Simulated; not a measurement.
**Np⁷⁶⁺ in [Ne] 3s1 3p5 4f1: an all-electron calculation**

One table from this session's results is given with a row withheld; the runs are named, their logs left out.

Program: a radial shooting solver on a logarithmic mesh, Libxc functionals. Level of theory: Dirac Kohn-Sham, BLYP, spin-unpolarised, spherical densities, point nucleus; open shells fill j = l - 1/2 first. These are calculated values, not measurements, unless marked.

## What is computed

| Item | Value |
| --- | --- |
| element | neptunium (Z = 93) |
| charge | +76 |
| electrons | 17 |
| configuration | [Ne] 3s1 3p5 4f1 |

Set-up of the first run:

Settings of this run:

```text
Z 93
configuration [Ne] 3s1 3p5 4f1
relativity Dirac
functional b88,lyp
spin unpolarised
j_filling energy
nucleus point
c 137.035999084
```

The run is started by

```
$ python run_ks.py task.json out
```

This one command runs every case of the session in turn.

One of the session's tables, all rows but one given; the rest of the session is left out.

From the orbitals of this run (lengths in bohr):

| level | <r> | outermost maximum (interpolated) | 90 % within | nodes |
| --- | --- | --- | --- | --- |
| 1s1/2 | 0.01341 | 0.00795 | 0.0249 | 0 |
| 2s1/2 | 0.05505 | 0.0475 | 0.0870 | 1 |
| 2p1/2 | 0.04450 | 0.0338 | 0.0753 | 0 |
| 2p3/2 | 0.05459 | 0.0427 | 0.0885 | 0 |
| 3s1/2 | 0.1360 | 0.130 | 0.200 | 2 |
| 3p1/2 | 0.1267 | 0.119 | 0.191 | 1 |
| 3p3/2 | 0.1420 | 0.135 | 0.211 | 1 |
| 4f5/2 | ? | ? | ? | ? |
| 4f7/2 | 0.2258 | 0.200 | 0.328 | 0 |

**Question.** Estimate the row for 4f5/2.

**Answer.** <r>: 0.2230; outermost maximum (interpolated): 0.197; 90 % within: 0.325; nodes: 0. In the column «<r>» it lies between 3p3/2 (0.1420) and 4f7/2 (0.2258).

Limits of these values: This is not the tabulated ground configuration, so its levels and sizes aren't those of the ground state, and no measured value stands beside it.

Time and hardware: the run behind this needed 0.1 s (wall time) on one thread of Arm Neoverse N1. The host was shared with other jobs.
